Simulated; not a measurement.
# NdTeCl: what a guessed cell relaxes into, part 2 of 2

Where does this trial cell of NdTeCl go when cell and atoms are let free?

DFT PBE, scalar-relativistic, plane waves, PAW; 4f electrons in the core of a trivalent norm-conserving potential. The steps go on from the part before.

## (4) Relaxing again on a mesh for the new cell

File input.yaml:

```yaml
crystal:
  lattice:
    - [5.2868852501, 0.0, 0.0]
    - [-2.643442625, 4.5785769335, 0.0]
    - [0.0, 0.0, 3.3958803675]
  atoms:
    - { symbol: Nd, position: [0.0, 0.0, 0.0] }
    - { symbol: Te, position: [0.6666666667, 0.3333333333, 0.5] }
    - { symbol: Cl, position: [0.3333333333, 0.6666666667, 0.5] }
basis:
  ecutwfc: 660
kpoints:
  mp_grid: { grid: [12, 12, 14] }
hamiltonian:
  xc: pbe
  pseudopotentials:
    kind: paw
    paw: { Nd: "pseudopotentials/pbe/nc/lanthanide_3plus/Nd.nc.paw" }
scf:
  occupations: { method: gaussian, width: 0.1 }
output:
  forces: true
  stress: true
  eigenvalues: true
  write_density: true
  write_potential: true
  elf: true
  volumetric_format: npy
relax:
  adjacent_minimum: "off"
  f_tol: 0.01
  max_steps: 80
  cell: { stress_tol: 0.05 }
```

Launch:

```bash
dft run input.yaml --threads 1 --pin off --max-ram 2560MiB --backend cpu --events-out ev --progress --plain --runs-dir out
```

Standard output (excerpt; [...] marks lines left out):

```text
Warning: RAYON_NUM_THREADS=1 ignored (pool sized by the plan → 1); use --threads N
Nd: read from a norm-conserving record beside PAW files; such a site has no one-centre terms, and under a hybrid no exact exchange with its core (scaled_semilocal), whatever hamiltonian.pseudopotentials.frozen_core_exchange says
[...]
Pseudopotentials: kind: paw
Pseudopotential: Nd, nc, valence charge 11, recommended cutoff 653.07327 eV (normal), <dir>
Pseudopotential: Te, paw, valence charge 16, recommended cutoff 420 eV (normal), Te.paw
Pseudopotential: Cl, paw, valence charge 7, recommended cutoff 420 eV (normal), Cl.paw
Functional definition: PBE
[...]
Crystal: 3 atoms, lattice volume = 82.202 Å³
Basis set: ecut = 660 eV, 3099 PW (Γ), exchange–correlation on 90×90×60 points (8 copies of the dense FFT grid, shifted against one another)
[...]
--- Stress (GPa, compression-positive) ---
       -0.018570       0.000000       0.000000
       -0.000000      -0.018570      -0.000000
        0.000000      -0.000000      -0.029332
  P = ⅓ Tr σ = -0.0222 GPa (-0.222 kbar)
--- Band table (eV; the first three rows and the last of 152) ---
[... band rows left out ...]
[...]
--- Relaxed structure (3 steps of the walk, 3 accepted, 1 SCFs on fresh bases) ---
  F+E_penalty+E_count = -9102.44586959 eV   max|allowed force component| = 2.837e-16 eV/Å   (the final SCF, on the basis selected at the relaxed cell)
  cell:  # Å, volume = 82.0434 Å³
    - [5.3158247838893695, -2.9025608483622574e-11, -7.135808644175184e-19]
    - [-2.657912391919548, 4.60363930492963, 3.567904322053839e-19]
    - [-4.583483721436857e-19, -7.395531183030692e-34, 3.352521270398354]
  atoms:
    - { symbol: Nd, position: [6.006983474397956e-36, -6.893812711839845e-35, 1.3233200379823301e-34] }
    - { symbol: Te, position: [0.6666666666666667, 0.33333333333333337, 0.49999999999999994] }
    - { symbol: Cl, position: [0.33333333333333337, 0.6666666666666667, 0.49999999999999994] }
```

It took 2.5 min on 1 thread of Intel Xeon 6975P-C (Granite Rapids), shared host; peak memory 0.75 GiB.

Relaxation path:

| step | energy from step 1 (eV/cell) | largest force component (eV/Å) | pressure (GPa) | volume (Å³) |
| --- | --- | --- | --- | --- |
| 1 | 0.0000 | 0.0000 | 0.00 | 82.20 |
| 2 | -0.0051 | 0.0000 | -0.03 | 81.99 |
| 3 | -0.0069 | 0.0000 | -0.02 | 82.04 |
| 4 | -0.0069 | 0.0000 | -0.02 | 82.04 |

Step 1 is the start. Step 4 repeats the geometry before it on a plane-wave basis chosen anew for that cell, so its energy need not be comparable with the rows above.

|  | before | after | change |
| --- | --- | --- | --- |
| a (Å) | 5.287 | 5.316 | +0.5 % |
| b (Å) | 5.287 | 5.316 | +0.5 % |
| c (Å) | 3.396 | 3.353 | -1.3 % |
| volume (Å³/atom) | 27.40 | 27.35 | -0.2 % |
| shortest distance (Å) | 3.052 | 3.069 | +0.5 % |
| space group (0.01 Å) | P-6m2 | P-6m2 | same |

Forces and stress were held to the start's 12 operations: a distortion of lower symmetry was not tested.

Density in a lattice plane of the grid's cell (edges 5.32 and 5.32 Å, at 0.500 of the third edge), which holds Te and Cl.

Ten even steps from ' ' (0.07 e/Å³) to '@' (15.88 e/Å³):
```
                                                
                                                
                                                
                                                
              ..    ....                        
            ..                                  
                                                
                  ..                            
            ....                                
                                                
                              ..::--::..        
                            ..--**##++::        
                          ..==##@@%%++::        
                          ::++%%@@**--..        
                          ::==++==::..          
                          ..::::..              
                                                
                                                
                                                
                                                
```
Columns run along the first of these edges and rows up along the second, over one cell in 24 and 20 even steps from the bottom left corner. Atoms in the plane (fractional): Te at (0.67, 0.33), Cl at (0.33, 0.67).

ELF in the same plane.

Ten even steps from '0' (0.01) to '9' (0.87):
```
332111111222222111111233
221111245666654311011223
211114689999987521011222
111247999999998521112222
211479998789997411234443
212699974479985212467764
114799853689962125788874
114899867899631367888874
125899999986213566666663
125899999852235555455553
114789986312455421234553
113567642124553100024553
112233211356541000035664
211111113676520000246774
211011247886420002467864
111112368986543345688753
222222468886555567887532
222223467776555667765322
333222345444434445432223
333221222111111122212233
```
Columns run along the first of these edges and rows up along the second, over one cell in 24 and 20 even steps from the bottom left corner. Atoms in the plane (fractional): Te at (0.67, 0.33), Cl at (0.33, 0.67).

Both are smooth fields of the valence electrons: close to the nuclei they are not physical.

Outside the cores ELF peaks at 0.88 in the shell around Cl, 0.7 Å from Cl; 0.80 beside Te, off the lines to its neighbours, 1.4 Å from Te.

## (5) A further run, with the input changed

File input.yaml:

```yaml
crystal:
  lattice:
    - [5.3158247839, 0.0, 0.0]
    - [-2.6579123919, 4.6036393049, 0.0]
    - [0.0, 0.0, 3.3525212704]
  atoms:
    - { symbol: Nd, position: [0.0, 0.0, 0.0] }
    - { symbol: Te, position: [0.6666666667, 0.3333333333, 0.5] }
    - { symbol: Cl, position: [0.3333333333, 0.6666666667, 0.5] }
basis:
  ecutwfc: 660
kpoints:
  mp_grid: { grid: [12, 12, 14] }
hamiltonian:
  xc: pbe
  pseudopotentials:
    kind: paw
    paw: { Nd: "pseudopotentials/pbe/nc/lanthanide_3plus/Nd.nc.paw" }
scf:
  occupations: { method: gaussian, width: 0.1 }
  mixing: { algorithm: broyden, beta: 1.5, ndim: 1, preconditioner: none }
  max_iter: 60
output:
  forces: true
  eigenvalues: true
  stress: true
```

Launch:

```bash
dft run input.yaml --threads 1 --pin off --max-ram 2560MiB --backend cpu --events-out ev --progress --plain --runs-dir out
```

Standard output:

```text
Error: invalid value for `scf.mixing.beta`: must be finite and in (0, 1]; got 1.5
```

It took 0.03 s on 1 thread of Intel Xeon 6975P-C (Granite Rapids), shared host; peak memory 0.04 GiB.

## (6) Why it ended so

The program refused the input before any cycle. It says: «invalid value for `scf.mixing.beta`: must be finite and in (0, 1]; got 1.5»

Look at the input: scf.mixing.beta is 1.5. The program checks this value's range before starting, and it fails the check.

The cure: delete scf.mixing.beta (the default then holds).

## (7) Summary of results

The summary covers parts 1 to 2. Changes of volume or cell count from the first structure of part 1.

| quantity | value |
| --- | --- |
| symmetry at the end (tolerance 0.05 Å) | space group P-6m2 (No. 187) |
| conventional cell | a = 5.316 Å, b = 5.316 Å, c = 3.353 Å, α = 90.00°, β = 90.00°, γ = 120.00° |
| volume | 27.35 Å³/atom |
| energy over the elements (uncorrected; H, N, O, F and Cl as molecules) | -1.02 eV/atom |
| gap on the mesh | none (metal) |

In words: The space group P-6m2 (No. 187) is kept, and the volume per atom shrinks by 21.1 % from the first guess. A negative formation energy is needed for stability but isn't enough; other structures and compounds were not set against it here. No finished test with a distortion of lower symmetry is shown, so the end may be a saddle point. Spin-orbit coupling is left out for Nd, Te. The lanthanide's 4f electrons sit in the core of its potential, so it is trivalent by construction and shows no f bands or moments.
